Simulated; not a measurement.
**TaN: response to strain**

Aim: deform TaN (equal xx and yy strain of +3 %) and compute stress, forces and field gradients with LAPW, PAW and all-electron datasets made for the crystal.

Program: an electronic-structure code. Level of theory: DFT LDA, scalar-relativistic. These are calculated values, not measurements.

### Step 1. The system as given

Symmetry: P6/mmm, No. 191, hexagonal system. Conventional cell: a = 5.185 Å, b = 5.185 Å, c = 2.908 Å, α = 90.00°, β = 90.00°, γ = 120.00°. Ta (site symmetry 6/mmm) has 6 N at 2.59 Å and 2 Ta at 2.91 Å as nearest neighbours. Ta (site symmetry -6m2) has 6 N at 2.09 Å as nearest neighbours. Around N (site symmetry mmm) lie 6 Ta at 2.09 to 2.59 Å.

Structure file:

```cif
data_structure
_symmetry_space_group_name_H-M 'P 1'
_symmetry_Int_Tables_number 1
_cell_length_a 5.1850
_cell_length_b 5.1850
_cell_length_c 2.9080
_cell_angle_alpha 90.000
_cell_angle_beta 90.000
_cell_angle_gamma 120.000
_cell_volume 67.71
loop_
_atom_site_label
_atom_site_type_symbol
_atom_site_fract_x
_atom_site_fract_y
_atom_site_fract_z
_atom_site_occupancy
Ta1 Ta 0.00000 0.00000 0.00000 1
Ta2 Ta 0.33333 0.66667 0.50000 1
Ta3 Ta 0.66667 0.33333 0.50000 1
N1 N 0.50000 0.00000 0.00000 1
N2 N 0.50000 0.50000 0.00000 1
N3 N 0.00000 0.50000 0.00000 1
```

Atoms are numbered in the order of the input: Ta1, Ta2, Ta3, N4, N5, N6.

### Step 2. The deformed structure

Space group P6/mmm before, P6/mmm after.

### Step 3. LAPW, all electrons

input.yaml reads:

```yaml
crystal:
  lattice:
    - [5.3405492335, 0.0, 0.0]
    - [-2.6702746167, 4.6250513063, 0.0]
    - [0.0, 0.0, 2.908]
  atoms:
    - { symbol: Ta, position: [0.0, 0.0, 0.0] }
    - { symbol: Ta, position: [0.3333333333, 0.6666666667, 0.5] }
    - { symbol: Ta, position: [0.6666666667, 0.3333333333, 0.5] }
    - { symbol: "N", position: [0.5, 0.0, 0.0] }
    - { symbol: "N", position: [0.5, 0.5, 0.0] }
    - { symbol: "N", position: [0.0, 0.5, 0.0] }
kpoints:
  mp_grid: { grid: [5, 5, 8] }
  band_path:
    path:
      - [0.0, 0.0, 0.0]
      - [0.5, 0.0, 0.0]
      - [0.3333333333, 0.3333333333, 0.0]
      - [0.0, 0.0, 0.0]
      - [0.0, 0.0, 0.5]
      - [0.5, 0.0, 0.5]
      - [0.3333333333, 0.3333333333, 0.5]
      - [0.0, 0.0, 0.5]
      - [0.5, 0.0, 0.5]
    npoints: 5
scf:
  occupations: { method: fermi_dirac, width: 0.03 }
hamiltonian:
  xc: lda
  pseudopotentials: { kind: all_electron, lapw: { basis_error: 0.0005 } }
output:
  forces: true
  stress: true
  eigenvalues: true
```

Run with:

```bash
$ dft run input.yaml --threads 2 --pin off --max-ram 8192MiB --backend cpu --events-out ev --progress --plain --runs-dir out
```

The program printed (excerpt; [...] marks lines left out):

```text
LAPW: plane waves up to 10.527 Å⁻¹, error target 5.0e-4 eV per atom; small_component_spin mean_spin; N in spheres of 0.894 Å, 7 of its electrons in bands, Dirac shells []; Ta in spheres of 1.226 Å, 45 of its electrons in bands, Dirac shells []
[...]
Pseudopotentials: kind: all_electron
Pseudopotential: Ta, LAPW, valence charge 45, Koelling and Harmon's equation, gaussian nucleus
Pseudopotential: N, LAPW, valence charge 7, Koelling and Harmon's equation, gaussian nucleus
Functional definition: SPW92
[...]
Crystal: 6 atoms, lattice volume = 71.829 Å³
Basis set: ecut = 422.1830529747488 eV, 1431 PW (Γ), exchange–correlation at level 2
Bands: 94, of which v1, the nominal top of the filled ones, is band 78 counted from 1 (77 counted from 0)
Symmetry: 24 space group operations
Space group: P6/mmm (ITA 191), of the structure as read, at distance tolerance 4.2e-5 Å
k-points: 25 of 200
[...]
SCF iter   1: F=—  HF=-1277411.042843 eV  |F-HF|=—  |Δ(HF+E_count)|=         —  Δρ=1.40e-1  dr2=1.81e1  ethr=1.16e-2  ⟨swp⟩=2.0  Hψ=14442  notcnv=0
[...]
the basis was enlarged: its passes take 1.3 MiB over the memory plan, 2 of 2 planned eigensolver slots
[...]
SCF iter  12: F=-1277404.330342 eV  HF=-1277404.330342 eV  |F-HF|=1.79e-8  |Δ(HF+E_count)|=   2.02e-7  Δρ=4.25e-6  dr2=1.62e-8  ethr=3.54e-10  ⟨swp⟩=2.0  Hψ=7033  notcnv=0
[...]
NSCF: frozen V_eff on 41 k-points
SCF converged after 12 iterations
Free energy (F): -1277404.330342 eV
[...]
E sigma→0 (E₀):  -1277404.328202 eV
Entropy (-TS):   -0.004281 eV (-0.714 meV/atom)
Fermi energy:    22.779836 eV
[...]
--- Forces (eV/Å), atoms counted from 1 ---
  atom   1  Ta     0.00000000     0.00000000     0.00000000
  atom   2  Ta    -0.00000000    -0.00000000     0.00000000
  atom   3  Ta     0.00000000     0.00000000     0.00000000
  atom   4  N      0.00000000     0.00000000     0.00000000
  atom   5  N      0.00000000    -0.00000000     0.00000000
  atom   6  N      0.00000000     0.00000000     0.00000000
[...]
--- Stress (GPa, compression-positive) ---
      -19.920536       0.000000       0.000000
       -0.000000     -19.920536       0.000000
        0.000000       0.000000     -17.489852
  P = ⅓ Tr σ = -19.1103 GPa (-191.103 kbar)
--- Band table (eV; the first three rows and the last of 25) ---
[...]
```

It took 98 s on 2 threads of Arm Neoverse V1, shared host; peak memory 0.82 GiB.

Result: pressure -19.11 GPa; no gap.

### Step 4. Frozen-core PAW

input.yaml reads:

```yaml
crystal:
  lattice:
    - [5.3405492335, 0.0, 0.0]
    - [-2.6702746167, 4.6250513063, 0.0]
    - [0.0, 0.0, 2.908]
  atoms:
    - { symbol: Ta, position: [0.0, 0.0, 0.0] }
    - { symbol: Ta, position: [0.3333333333, 0.6666666667, 0.5] }
    - { symbol: Ta, position: [0.6666666667, 0.3333333333, 0.5] }
    - { symbol: "N", position: [0.5, 0.0, 0.0] }
    - { symbol: "N", position: [0.5, 0.5, 0.0] }
    - { symbol: "N", position: [0.0, 0.5, 0.0] }
kpoints:
  mp_grid: { grid: [5, 5, 8] }
scf:
  occupations: { method: fermi_dirac, width: 0.03 }
hamiltonian:
  xc: lda
  pseudopotentials: { kind: paw }
output:
  forces: true
  stress: true
  eigenvalues: true
  efg: { contact_densities: true }
```

Run with:

```bash
$ dft run input.yaml --threads 2 --pin off --max-ram 8192MiB --backend cpu --events-out ev --progress --plain --runs-dir out
```

The program printed (excerpt; [...] marks lines left out):

```text
Ta: output.efg is read without spin–orbit coupling, which moves field gradients at and beside such atoms by some per cent and up to a factor of two; PAW files take it under magnetization.noncollinear and magnetization.spin_orbit
[...]
Pseudopotentials: kind: paw
Pseudopotential: Ta, paw, valence charge 13, recommended cutoff 420 eV (normal)
Pseudopotential: N, paw, valence charge 5, recommended cutoff 420 eV (normal)
Functional definition: SPW92
[...]
Crystal: 6 atoms, lattice volume = 71.829 Å³
Basis set: ecut = 420 eV, 1407 PW (Γ)
Bands: 33, of which v1, the nominal top of the filled ones, is band 27 counted from 1 (26 counted from 0)
Symmetry: 24 space group operations
Space group: P6/mmm (ITA 191), of the structure as read, at distance tolerance 4.2e-5 Å
k-points: 25 of 200
[...]
--- Stress (GPa, compression-positive) ---
      -20.005159       0.000000       0.000000
       -0.000000     -20.005159       0.000000
        0.000000       0.000000     -17.545621
  P = ⅓ Tr σ = -19.1853 GPa (-191.853 kbar)
--- PAW observables at the nuclei: V_zz in 10²¹ V/m², potentials from the cell's mean, atoms counted from 1 ---
  atom   1  Ta V_zz =   -46.381665   η = 0.0000   by run symmetry: allowed
            electrostatic potential = -14497.717241 V   contact ρ = 8123622.786947 e/Å³
  atom   2  Ta V_zz =   -35.847835   η = 0.0000   by run symmetry: allowed
            electrostatic potential = -14497.893611 V   contact ρ = 8123665.602500 e/Å³
[...]
            electrostatic potential = -14497.893611 V   contact ρ = 8123665.602500 e/Å³
[...]
            electrostatic potential = -527.069887 V   contact ρ = 1391.123322 e/Å³
[...]
            electrostatic potential = -527.069887 V   contact ρ = 1391.123322 e/Å³
[...]
            electrostatic potential = -527.069887 V   contact ρ = 1391.123322 e/Å³
--- Band table (eV; the first three rows and the last of 25) ---
[...]
```

Wall time 3 s (2 threads of Arm Neoverse V1, shared host); peak memory 0.4 GiB.

Result: pressure -19.19 GPa; no gap; Vzz Ta1 -46.4 (η = 0.00), Ta2 -35.8 (η = 0.00), N4 2.70 (η = 0.63) (10²¹ V/m²).

### Step 5. All-electron PAW on datasets made for the crystal

input.yaml, as its differences from that of step 4:

```diff
@@ -18,3 +18,3 @@
   xc: lda
-  pseudopotentials: { kind: paw }
+  pseudopotentials: { kind: all_electron, datasets: crystal }
 output:
```

Run with:

```bash
$ dft run input.yaml --threads 2 --pin off --max-ram 8192MiB --backend cpu --events-out ev --progress --plain --runs-dir out
```

The program printed (excerpt; [...] marks lines left out):

```text
[...]
band count auto-derived: 64 (N_el = 96.0; filled up to band 48; 58 by the electrons, moments and atoms)
Ta: output.efg is read without spin–orbit coupling, which moves field gradients at and beside such atoms by some per cent and up to a factor of two; PAW files take it under magnetization.noncollinear and magnetization.spin_orbit
[...]
Pseudopotentials: kind: all_electron
Pseudopotential: Ta, paw, valence charge 27, recommended cutoff 500 eV (normal), Koelling and Harmon's equation, gaussian nucleus
Pseudopotential: N, paw, valence charge 5, recommended cutoff 500 eV (normal), Koelling and Harmon's equation, gaussian nucleus
Functional definition: SPW92
[...]
Crystal: 6 atoms, lattice volume = 71.829 Å³
Basis set: ecut = 500 eV, 1799 PW (Γ)
Bands: 64, of which v1, the nominal top of the filled ones, is band 48 counted from 1 (47 counted from 0)
Symmetry: 24 space group operations
[...]
--- Stress (GPa, compression-positive) ---
      -19.922467       0.000000       0.000000
        0.000000     -19.922467       0.000000
        0.000000       0.000000     -17.491519
  P = ⅓ Tr σ = -19.1122 GPa (-191.122 kbar)
--- PAW observables at the nuclei: V_zz in 10²¹ V/m², potentials from the cell's mean, atoms counted from 1 ---
  atom   1  Ta V_zz =   -46.643746   η = 0.0000   by run symmetry: allowed
            electrostatic potential = -14492.010476 V   contact ρ = 8119491.299973 e/Å³
  atom   2  Ta V_zz =   -33.303952   η = 0.0000   by run symmetry: allowed
            electrostatic potential = -14491.842948 V   contact ρ = 8119531.246667 e/Å³
[...]
            electrostatic potential = -14491.842948 V   contact ρ = 8119531.246667 e/Å³
[...]
            electrostatic potential = -524.992198 V   contact ρ = 1391.374796 e/Å³
[...]
            electrostatic potential = -524.992198 V   contact ρ = 1391.374796 e/Å³
[...]
            electrostatic potential = -524.992198 V   contact ρ = 1391.374796 e/Å³
--- Band table (eV; the first three rows and the last of 25) ---
[...]
```

Wall time 26 s (2 threads of Arm Neoverse V1, shared host); peak memory 1 GiB.

Read from it: pressure -19.11 GPa; no gap; Vzz Ta1 -46.6 (η = 0.00), Ta2 -33.3 (η = 0.00), N4 2.74 (η = 0.62) (10²¹ V/m²).

### Step 6. Side by side

Stress (GPa, compression positive):

```csv
method,xx,yy,zz,yz,xz,xy
LAPW,-19.92,-19.92,-17.49,0.00,0.00,0.00
PAW,-20.01,-20.01,-17.55,0.00,0.00,0.00
crystal datasets,-19.92,-19.92,-17.49,0.00,0.00,0.00
```

| method | pressure (GPa) | Vzz Ta1 (10²¹ V/m²) | Vzz Ta2 (10²¹ V/m²) | Vzz N4 (10²¹ V/m²) | SCF cycles, all passes |
| --- | --- | --- | --- | --- | --- |
| LAPW | -19.11 | – | – | – | 12 |
| PAW | -19.19 | -46.38 | -35.85 | 2.70 | 6 |
| crystal datasets | -19.11 | -46.64 | -33.30 | 2.74 | 11 |

### Step 7. What came out

| quantity | value |
| --- | --- |
| pressure | LAPW -19.11, PAW -19.19, crystal datasets -19.11 GPa |
| largest shear or deviatoric stress (LAPW) | 1.62 GPa |

**Reading.** The largest part of the stress beyond the pressure is 1.62 GPa in size, in the zz component; the atoms are carried along and not relaxed. No run of the undeformed cell stands beside it, so the pressure holds what the given cell had before the change. PAW: stress within 0.08 GPa of LAPW. Crystal datasets: stress within 0.01 GPa of LAPW. Spin-orbit coupling is left out, though the cell holds Ta; in elements this heavy it can shift bands and gaps by tenths of an eV.
